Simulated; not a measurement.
# BN: interstitial Cu

Aim: put interstitial Cu into a supercell of BN, relax it, and see where its spin, its levels and any extra charge sit.

Computed with an electronic-structure code (DFT PBE, scalar-relativistic, plane waves, PAW, unless a step's input says otherwise).

## 1. Starting point

The structure is hexagonal, space group P6_3mc (No. 186). Conventional cell: a = 2.554 Å, b = 2.554 Å, c = 4.227 Å, α = 90.00°, β = 90.00°, γ = 120.00°. B (site symmetry 3m) is surrounded by 4 N at 1.57 to 1.58 Å. Around N (site symmetry 3m) lie 4 B at 1.57 to 1.58 Å.

As a file:

```
CELL_PARAMETERS angstrom
-3.83091 2.21178 -4.22685
3.83091 -2.21178 -4.22685
-3.83091 -6.63533 4.22686
ATOMIC_POSITIONS crystal
B 0.66680 0.33347 0.00000
B 0.16680 0.83347 0.00000
B 0.83347 0.00014 0.83333
B 0.33347 0.50014 0.83333
B 0.00014 0.66680 0.66667
B 0.50014 0.16680 0.66667
B 0.16681 0.33347 0.50000
B 0.66680 0.83347 0.50000
B 0.33347 0.00014 0.33333
B 0.83347 0.50014 0.33333
B 0.50014 0.66680 0.16667
B 0.00014 0.16680 0.16667
B 0.58347 0.91680 0.00000
B 0.08347 0.41680 0.00000
B 0.75014 0.58347 0.83333
B 0.25014 0.08347 0.83333
B 0.91680 0.25014 0.66667
B 0.41680 0.75014 0.66667
B 0.08347 0.91680 0.50000
B 0.58347 0.41680 0.50000
B 0.25014 0.58347 0.33333
B 0.75014 0.08347 0.33333
B 0.41680 0.25014 0.16667
B 0.91680 0.75014 0.16667
N 0.85403 0.52070 0.00000
N 0.35403 0.02070 0.00000
N 0.02070 0.18736 0.83333
N 0.52070 0.68736 0.83333
N 0.18736 0.85403 0.66667
N 0.68736 0.35403 0.66667
N 0.35403 0.52070 0.50000
N 0.85403 0.02070 0.50000
N 0.52070 0.18736 0.33333
N 0.02070 0.68736 0.33333
N 0.68736 0.85403 0.16667
N 0.18736 0.35403 0.16667
N 0.77070 0.10403 0.00000
N 0.27070 0.60403 0.00000
N 0.93736 0.77070 0.83333
N 0.43736 0.27070 0.83333
N 0.10403 0.43736 0.66667
N 0.60403 0.93736 0.66667
N 0.27070 0.10403 0.50000
N 0.77070 0.60403 0.50000
N 0.43736 0.77070 0.33333
N 0.93736 0.27070 0.33333
N 0.60403 0.43736 0.16667
N 0.10403 0.93736 0.16667
```

The runs take a perfect supercell of 48 atoms; the defect goes to fractional position (0.083, 0.083, 0.333).

## 2. The perfect supercell

input.yaml reads:

```yaml
crystal:
  lattice:
    - [-3.830909, 2.211777, -4.226855]
    - [3.830909, -2.211777, -4.226855]
    - [-3.830909, -6.63533, 4.226855]
  atoms:
    - { symbol: B, position: [0.666805, 0.333471, 0.0] }
    - { symbol: B, position: [0.166805, 0.833471, 0.0] }
    - { symbol: B, position: [0.833472, 0.000138, 0.833333] }
    - { symbol: B, position: [0.333472, 0.500138, 0.833333] }
    - { symbol: B, position: [0.000138, 0.666804, 0.666667] }
    - { symbol: B, position: [0.500138, 0.166804, 0.666667] }
    - { symbol: B, position: [0.166805, 0.333471, 0.5] }
    - { symbol: B, position: [0.666805, 0.833471, 0.5] }
    - { symbol: B, position: [0.333472, 0.000138, 0.333333] }
    - { symbol: B, position: [0.833472, 0.500138, 0.333333] }
    - { symbol: B, position: [0.500138, 0.666804, 0.166667] }
    - { symbol: B, position: [0.000138, 0.166804, 0.166667] }
    - { symbol: B, position: [0.583471, 0.916805, 0.0] }
    - { symbol: B, position: [0.083471, 0.416805, 0.0] }
    - { symbol: B, position: [0.750138, 0.583472, 0.833333] }
    - { symbol: B, position: [0.250138, 0.083472, 0.833333] }
    - { symbol: B, position: [0.916804, 0.250138, 0.666667] }
    - { symbol: B, position: [0.416804, 0.750138, 0.666667] }
    - { symbol: B, position: [0.083471, 0.916805, 0.5] }
    - { symbol: B, position: [0.583471, 0.416805, 0.5] }
    - { symbol: B, position: [0.250138, 0.583472, 0.333333] }
    - { symbol: B, position: [0.750138, 0.083472, 0.333333] }
    - { symbol: B, position: [0.416804, 0.250138, 0.166667] }
    - { symbol: B, position: [0.916804, 0.750138, 0.166667] }
    - { symbol: "N", position: [0.854029, 0.520695, 0.0] }
    - { symbol: "N", position: [0.354029, 0.020695, 0.0] }
    - { symbol: "N", position: [0.020696, 0.187362, 0.833333] }
    - { symbol: "N", position: [0.520696, 0.687362, 0.833333] }
    - { symbol: "N", position: [0.187362, 0.854028, 0.666667] }
    - { symbol: "N", position: [0.687362, 0.354028, 0.666667] }
    - { symbol: "N", position: [0.354029, 0.520695, 0.5] }
    - { symbol: "N", position: [0.854029, 0.020695, 0.5] }
    - { symbol: "N", position: [0.520696, 0.187362, 0.333333] }
    - { symbol: "N", position: [0.020696, 0.687362, 0.333333] }
    - { symbol: "N", position: [0.687362, 0.854028, 0.166667] }
    - { symbol: "N", position: [0.187362, 0.354028, 0.166667] }
    - { symbol: "N", position: [0.770695, 0.104029, 0.0] }
    - { symbol: "N", position: [0.270695, 0.604029, 0.0] }
    - { symbol: "N", position: [0.937362, 0.770696, 0.833333] }
    - { symbol: "N", position: [0.437362, 0.270696, 0.833333] }
    - { symbol: "N", position: [0.104028, 0.437362, 0.666667] }
    - { symbol: "N", position: [0.604028, 0.937362, 0.666667] }
    - { symbol: "N", position: [0.270695, 0.104029, 0.5] }
    - { symbol: "N", position: [0.770695, 0.604029, 0.5] }
    - { symbol: "N", position: [0.437362, 0.770696, 0.333333] }
    - { symbol: "N", position: [0.937362, 0.270696, 0.333333] }
    - { symbol: "N", position: [0.604028, 0.437362, 0.166667] }
    - { symbol: "N", position: [0.104028, 0.937362, 0.166667] }
basis:
  ecutwfc: 420
  fft_grid_basis: typed
kpoints:
  mp_grid: { grid: [2, 2, 2] }
hamiltonian:
  xc: pbe
  pseudopotentials: { kind: paw }
scf:
  occupations: { method: gaussian, width: 0.05 }
output:
  forces: true
  stress: false
  eigenvalues: true
  bader: false
  write_density: true
  volumetric_format: npy
```

On the command line:

```bash
dft run input.yaml --threads 4 --pin off --max-ram 10240MiB --backend cpu --events-out ev --progress --plain --runs-dir out
```

The program printed, cut to the lines that bear on the results:

```text
Warning: the atoms were moved onto the symmetric positions of the space group found under crystal.symmetry.tolerance 1.0e-5 (fractional; no operation is sought that the atoms, as they stand in a round, miss by more than twice it, and no atom is moved by as much as it), and the run uses [...]
Warning: RAYON_NUM_THREADS=4 ignored (pool sized by the plan → 4); use --threads N
[...]
Pseudopotentials: kind: paw
Pseudopotential: B, paw, valence charge 3, recommended cutoff 420 eV (normal), B.paw
Pseudopotential: N, paw, valence charge 5, recommended cutoff 420 eV (normal), N.paw
Functional definition: PBE
[...]
Crystal: 48 atoms, lattice volume = 286.517 Å³
Basis set: ecut = 420 eV, 5613 PW (Γ), exchange–correlation on 90×90×120 points (8 copies of the dense FFT grid, shifted against one another)
[...]
SCF iter   1: F=—  HF=-13013.786886 eV  |F-HF|=—  |Δ(HF+E_count)|=         —  Δρ=2.78e-3  dr2=1.16e-2  ethr=1.77e-3  ⟨swp⟩=6.0  Hψ=2978  notcnv=0  defer=90
[...]
SCF iter   6: F=-13013.790987 eV  HF=-13013.790987 eV  |F-HF|=2.11e-9  |Δ(HF+E_count)|=   4.75e-8  Δρ=9.18e-7  dr2=1.62e-9  ethr=2.34e-11  ⟨swp⟩=8.0  Hψ=2033  notcnv=0
[...]
SCF converged after 6 iterations
Free energy (F): -13013.790987 eV
[...]
E sigma→0 (E₀):  -13013.790987 eV
Fermi energy:    13.774957 eV
[...]
--- Forces (eV/Å), atoms counted from 1 ---
  atom   1  B     -0.00120095     0.00069337     0.01582909
  atom   2  B     -0.00120095     0.00069337     0.01582909
  atom   3  B     -0.00120095     0.00069337     0.01582909
  atom   4  B     -0.00120095     0.00069337     0.01582909
  atom   5  B     -0.00120095     0.00069337     0.01582909
  atom   6  B     -0.00120095     0.00069337     0.01582909
  atom   7  B     -0.00120095     0.00069337     0.01582909
  atom   8  B     -0.00120095     0.00069337     0.01582909
[...]
--- Band table (eV; the first three rows and the last of 5) ---
[...]
```

Run time: 3 s. Hardware: 4 threads of Intel Xeon Platinum 8259CL at 2.50GHz (Skylake/Cascade Lake), shared host; peak memory 1.2 GiB.

## 3. Relaxing the defect cell


input.yaml reads:

```yaml
crystal:
  lattice:
    - [-3.830909, 2.211777, -4.226855]
    - [3.830909, -2.211777, -4.226855]
    - [-3.830909, -6.63533, 4.226855]
  atoms:
    - { symbol: B, position: [0.666805, 0.333471, 0.0] }
    - { symbol: B, position: [0.1733121196, 0.8309576352, 0.0003852602] }
    - { symbol: B, position: [0.833472, 0.000138, 0.833333] }
    - { symbol: B, position: [0.333472, 0.500138, 0.833333] }
    - { symbol: B, position: [0.000138, 0.666804, 0.666667] }
    - { symbol: B, position: [0.509270211, 0.1659673567, 0.667283471] }
    - { symbol: B, position: [0.1720744807, 0.3324944776, 0.5013970244] }
    - { symbol: B, position: [0.666805, 0.833471, 0.5] }
    - { symbol: B, position: [0.3314954338, -0.0034918749, 0.3309835189] }
    - { symbol: B, position: [0.8384970317, 0.4952870763, 0.3311885573] }
    - { symbol: B, position: [0.500138, 0.666804, 0.166667] }
    - { symbol: B, position: [-0.0040695374, 0.1632024482, 0.1640786412] }
    - { symbol: B, position: [0.583471, 0.916805, 0.0] }
    - { symbol: B, position: [0.083471, 0.416805, 0.0] }
    - { symbol: B, position: [0.750138, 0.583472, 0.833333] }
    - { symbol: B, position: [0.250138, 0.083472, 0.833333] }
    - { symbol: B, position: [0.916804, 0.250138, 0.666667] }
    - { symbol: B, position: [0.416804, 0.750138, 0.666667] }
    - { symbol: B, position: [0.0869913077, 0.9318104598, 0.4995545173] }
    - { symbol: B, position: [0.583471, 0.416805, 0.5] }
    - { symbol: B, position: [0.250138, 0.583472, 0.333333] }
    - { symbol: B, position: [0.7466937423, 0.0903003005, 0.3300206076] }
    - { symbol: B, position: [0.4316618058, 0.258489528, 0.1760024036] }
    - { symbol: B, position: [0.918060723, 0.7540458532, 0.1719345166] }
    - { symbol: "N", position: [0.854029, 0.520695, 0.0] }
    - { symbol: "N", position: [0.354029, 0.020695, 0.0] }
    - { symbol: "N", position: [0.020696, 0.187362, 0.833333] }
    - { symbol: "N", position: [0.520696, 0.687362, 0.833333] }
    - { symbol: "N", position: [0.187362, 0.854028, 0.666667] }
    - { symbol: "N", position: [0.687362, 0.354028, 0.666667] }
    - { symbol: "N", position: [0.3442379846, 0.5150839903, 0.4955797952] }
    - { symbol: "N", position: [0.8525116459, 0.0182456995, 0.5030775334] }
    - { symbol: "N", position: [0.5208461963, 0.178261849, 0.3336130273] }
    - { symbol: "N", position: [0.0208839521, 0.6852664056, 0.3276906548] }
    - { symbol: "N", position: [0.6855012352, 0.857024012, 0.1636685411] }
    - { symbol: "N", position: [0.1871102229, 0.3487212674, 0.1673421821] }
    - { symbol: "N", position: [0.7740326697, 0.1004527625, -0.0003965251] }
    - { symbol: "N", position: [0.270695, 0.604029, 0.0] }
    - { symbol: "N", position: [0.937362, 0.770696, 0.833333] }
    - { symbol: "N", position: [0.437362, 0.270696, 0.833333] }
    - { symbol: "N", position: [0.1140742388, 0.4473894383, 0.6755048131] }
    - { symbol: "N", position: [0.604028, 0.937362, 0.666667] }
    - { symbol: "N", position: [0.2696093085, 0.0975040695, 0.4990693883], spin: 0.5 }
    - { symbol: "N", position: [0.770695, 0.604029, 0.5] }
    - { symbol: "N", position: [0.4384484626, 0.7758782352, 0.3352759712] }
    - { symbol: "N", position: [0.9367523151, 0.2676535557, 0.3389599039], spin: 0.5 }
    - { symbol: "N", position: [0.604028, 0.437362, 0.166667] }
    - { symbol: "N", position: [0.104149525, 0.9300068121, 0.1659819282], spin: 0.5 }
    - { symbol: Cu, position: [0.0858650705, 0.0835983219, 0.3344664492], spin: 0.5 }
magnetization:
  spin_polarized: true
basis:
  ecutwfc: 420
  fft_grid_basis: typed
kpoints:
  mp_grid: { grid: [2, 2, 2] }
hamiltonian:
  xc: pbe
  pseudopotentials: { kind: paw }
scf:
  occupations: { method: gaussian, width: 0.05 }
output:
  forces: true
  stress: false
  eigenvalues: false
  bader: false
  write_density: false
  volumetric_format: npy
  populations: true
relax:
  adjacent_minimum: "off"
  max_steps: 30
  f_tol: 0.05
```

On the command line:

```bash
dft run input.yaml --threads 4 --pin off --max-ram 10240MiB --backend cpu --events-out ev --progress --plain --runs-dir out
```

The program printed:

```text
settings of this run that can trade accuracy for cost: output.eigenvalues: false. Do not mix this run's numbers with those of runs without the same settings; the input reference describes each key
Warning: RAYON_NUM_THREADS=4 ignored (pool sized by the plan → 4); use --threads N
Engine: dft, x86_64-unknown-linux-gnu
[... 3 set-up lines as earlier in the session ...]
Pseudopotential: Cu, paw, valence charge 19, recommended cutoff 420 eV (normal), Cu.paw
[... 1 set-up line as earlier in the session ...]
  parameter kappa = 0.804
  parameter beta = 0.06672455060314922
  exchange = pbe_x(kappa = kappa, mu = beta*pi^2/3)
  correlation = pbe_c(beta = beta)
Crystal: 49 atoms, lattice volume = 286.517 Å³
Basis set: ecut = 420 eV, 5613 PW (Γ), exchange–correlation on 90×90×120 points (8 copies of the dense FFT grid, shifted against one another)
Bands: 156, of which v1, the nominal top of the filled ones, is band 106 counted from 1 (105 counted from 0)
Symmetry: 1 space group operations
Space group: P1 (ITA 1), of the structure as read, at distance tolerance 6.6e-5 Å
Magnetic group: BNS 1.1 (UNI 1), of the structure as read, at distance tolerance 6.6e-5 Å
k-points: 8
Non-local potential: B, projectors of the file, l = 0: 2, l = 1: 2, l = 2: 1
Non-local potential: N, projectors of the file, l = 0: 2, l = 1: 2, l = 2: 1
Non-local potential: Cu, projectors of the file, l = 0: 3, l = 1: 2, l = 2: 3, l = 3: 1
PAW form: soft (Blöchl's): semilocal exchange-correlation on the pseudo side does not see the compensation charge
PAW one-centre angular grid: B, 110 points (default); XC on 64 Gauss nodes
PAW one-centre angular grid: N, 110 points (default); XC on 64 Gauss nodes
PAW one-centre angular grid: Cu, 590 points (default); XC on 64 Gauss nodes
Initial density: superposition of atomic densities (chi_scale 0.1, normalization cell, long waves kept (reshape's long-wave potential 0.44 eV rms))
Starting moments: Σ|m| = 2 μB on 4 of 49 sites
Initial wavefunctions: pseudopotential atomic-orbital guess
Functional: x = pbe(κ = 0.804, μ = 0.2195149727645171), c = pbe(β = 0.06672455060314922)
SCF iter   1: F=—  HF=-19630.191693 eV  |F-HF|=—  |Δ(HF+E_count)|=         —  Δρ=8.26e-2 (↑6.91e-2 ↓8.26e-2)  dr2=5.91e1  dr2_m=8.08e-1  M=0.491 μB ∫|m|=0.598 μB  β_m=0.30  ethr=3.10e-3  ⟨swp⟩=6.0  Hψ=10119  notcnv=0  defer=476
preconditioner: auto → Resta (q_TF=auto, 2.593 Å⁻¹)  ε∞=4.0  [insulator: Δε(μ)=0.155 eV  Ē_g=18.033 eV  σ=0.050 eV  W_gap=0.97  n_scr=86 (ndim 8)  ℏωp=31.3 eV  f_vac=0.000  D(μ)=0.68/eV (n_scr^D=0)  ε∞_Penn≈4.0]
spin=Collinear: Resta preconditioning applied to the charge; magnetization (m = ρ↑ − ρ↓) channel mixes plain (no charge-response kernel on spin).
SCF iter   2: F=—  HF=-19617.860729 eV  |F-HF|=—  |Δ(HF+E_count)|=    1.23e1  Δρ=4.86e-2 (↑4.51e-2 ↓4.86e-2)  dr2=2.09e1  dr2_m=4.24e-1  M=0.436 μB ∫|m|=0.526 μB  β_m=0.30  ethr=3.10e-3  ⟨swp⟩=2.9  Hψ=4766  notcnv=0  defer=697
SCF iter   3: F=—  HF=-19612.359630 eV  |F-HF|=—  |Δ(HF+E_count)|=    5.50e0  Δρ=2.27e-2 (↑2.27e-2 ↓2.21e-2)  dr2=2.98e0  dr2_m=2.43e-1  M=0.246 μB ∫|m|=0.344 μB  β_m=0.30  ethr=3.10e-3  ⟨swp⟩=3.1  Hψ=5276  notcnv=0  defer=691
SCF iter   4: F=—  HF=-19611.886725 eV  |F-HF|=—  |Δ(HF+E_count)|=   4.73e-1  Δρ=1.37e-2 (↑1.37e-2 ↓1.11e-2)  dr2=7.28e-1  dr2_m=1.29e-1  M=0.239 μB ∫|m|=0.317 μB  β_m=0.30  ethr=1.41e-3  ⟨swp⟩=2.9  Hψ=2873  notcnv=0  defer=686
SCF iter   5: F=—  HF=-19611.839474 eV  |F-HF|=—  |Δ(HF+E_count)|=   4.73e-2  Δρ=5.67e-3 (↑5.67e-3 ↓5.52e-3)  dr2=3.83e-2  dr2_m=6.91e-2  M=0.235 μB ∫|m|=0.295 μB  β_m=0.30  ethr=3.45e-4  ⟨swp⟩=2.5  Hψ=4025  notcnv=0  defer=686
SCF iter   6: F=—  HF=-19611.865938 eV  |F-HF|=—  |Δ(HF+E_count)|=   2.65e-2  Δρ=4.24e-3 (↑4.24e-3 ↓3.60e-3)  dr2=6.34e-3  dr2_m=3.72e-2  M=0.232 μB ∫|m|=0.280 μB  β_m=0.30  ethr=1.81e-5  ⟨swp⟩=2.0  Hψ=3480  notcnv=0  defer=686
[... 115 lines left out ...]
    - { symbol: B, position: [0.5774192876733379, 0.4162169184306481, 0.5013907501407516] }
    - { symbol: B, position: [0.24626110564618706, 0.580355541556185, 0.3335889014014633] }
    - { symbol: B, position: [0.7502955559359581, 0.09474710177135734, 0.3437581071706972] }
    - { symbol: B, position: [0.42367277228803824, 0.24912555463110975, 0.1619781702505066] }
    - { symbol: B, position: [0.9152915883051211, 0.7365902120675246, 0.15918339435271991] }
    - { symbol: N, position: [0.8547727314568018, 0.5135887786930273, -0.0035225471003415693] }
    - { symbol: N, position: [0.35918689023124445, 0.016963842036099352, -0.004402998443912606] }
    - { symbol: N, position: [0.02097784862221458, 0.18534929281980228, 0.8324403849407367] }
    - { symbol: N, position: [0.5231963993068449, 0.6859867700161624, 0.8342018732826004] }
    - { symbol: N, position: [0.18456288050159192, 0.8500710542219941, 0.6706500851296863] }
    - { symbol: N, position: [0.6833440337145202, 0.352307069974948, 0.6664985307544904] }
    - { symbol: N, position: [0.35016149418263676, 0.5228508934589716, 0.5045071451497434] }
    - { symbol: N, position: [0.8468091811585508, 0.01997572930089747, 0.5048575823308474] }
    - { symbol: N, position: [0.5175310275463352, 0.18294339244862584, 0.3266966785549032] }
    - { symbol: N, position: [0.022174989573421955, 0.6880365053471386, 0.33382392765237046] }
    - { symbol: N, position: [0.693195901527769, 0.8546564596611637, 0.16656804043988124] }
    - { symbol: N, position: [0.19312577887467827, 0.35163746376749194, 0.15811319815780264] }
    - { symbol: N, position: [0.7696648850109065, 0.10052510837183376, -0.005725541235941822] }
    - { symbol: N, position: [0.2789373253476044, 0.5989630396334011, -0.0016096093190050287] }
    - { symbol: N, position: [0.9312910161257, 0.7687140980390451, 0.827808871078413] }
    - { symbol: N, position: [0.4443997998107402, 0.2731093858772975, 0.842271854753505] }
    - { symbol: N, position: [0.1020502742939652, 0.4534947062505833, 0.686364226811174] }
    - { symbol: N, position: [0.5986471871682939, 0.9384227628298327, 0.6672427556525764] }
    - { symbol: N, position: [0.2612338530764066, 0.12622268308927292, 0.5451233648827144] }
    - { symbol: N, position: [0.7610487612218033, 0.6114565442684035, 0.5032692736430077] }
    - { symbol: N, position: [0.4394211336518541, 0.7618733065685259, 0.3310853914336313] }
    - { symbol: N, position: [0.917754661471726, 0.30437515634131634, 0.3743820244199074] }
    - { symbol: N, position: [0.6103656366452216, 0.4360735427331687, 0.1674080634266394] }
    - { symbol: N, position: [0.10564024035825387, 0.8988431993895167, 0.1314511550268402] }
    - { symbol: Cu, position: [0.11054853668756288, 0.10837893338440567, 0.3288183027093369] }
--- Löwdin populations: 49 sites ---
  site symbol       q [e]    m [muB]
     0      B      2.6835     0.0051
     1      B      2.6857     0.0199
     2      B      2.6833     0.0114
     3      B      2.6879     0.0022
     4      B      2.6910     0.0027
     5      B      2.7004     0.0009
     6      B      2.7842     0.0070
     7      B      2.6882     0.0056
     8      B      2.8967     0.2546
     9      B      2.6971     0.0014
    10      B      2.6822     0.0121
    11      B      2.9179     0.3100
    12      B      2.6827     0.0046
    13      B      2.6833     0.0105
    14      B      2.6808     0.0021
    15      B      2.6787     0.0030
    16      B      2.6711     0.0032
    17      B      2.6795     0.0023
    18      B      2.7308     0.0047
    19      B      2.6758     0.0175
    20      B      2.6757     0.0186
    21      B      2.7408     0.0138
    22      B      2.6774     0.0064
    23      B      2.7288     0.0112
    24      N      5.2858     0.0015
    25      N      5.2899     0.0071
    26      N      5.2864     0.0017
    27      N      5.2896     0.0004
    28      N      5.2865     0.0019
    29      N      5.2854     0.0005
    30      N      5.2909    -0.0001
    31      N      5.2948     0.0019
    32      N      5.2729    -0.0040
    33      N      5.3083     0.0010
    34      N      5.3112     0.0017
    35      N      5.2738    -0.0063
    36      N      5.2712     0.0006
    37      N      5.2801     0.0054
    38      N      5.2827     0.0039
    39      N      5.2838    -0.0005
    40      N      5.2806     0.0013
    41      N      5.2867     0.0085
    42      N      5.4413     0.0311
    43      N      5.2867    -0.0003
    44      N      5.2761     0.0014
    45      N      5.4353     0.0395
    46      N      5.2855     0.0092
    47      N      5.3074     0.0206
    48     Cu     17.8734     0.0147
  spilling = 0.003934 (of n_electrons = 211.000000)
settings of this run that can trade accuracy for cost: output.eigenvalues: false. Do not mix this run's numbers with those of runs without the same settings; the input reference describes each key
```

It took 2.1 min on 4 threads of Intel Xeon Platinum 8259CL at 2.50GHz (Skylake/Cascade Lake), shared host; peak memory 1.7 GiB.

| step | energy from step 1 (eV) | largest force component (eV/Å) |
| --- | --- | --- |
| 1 | 0.000 | 18.689 |
| 2 | -7.534 | 8.593 |
| 3 | -11.007 | 1.458 |
| 4 | -11.128 | 2.153 |
| 5 | -11.435 | 1.613 |
| 6 | -11.732 | 1.167 |
| 7 | -11.787 | 0.851 |
| 8 | -11.916 | 0.249 |
| 9 | -11.926 | 0.088 |
| 10 | -11.928 | 0.027 |

(Part 1 of 3 ends here.)
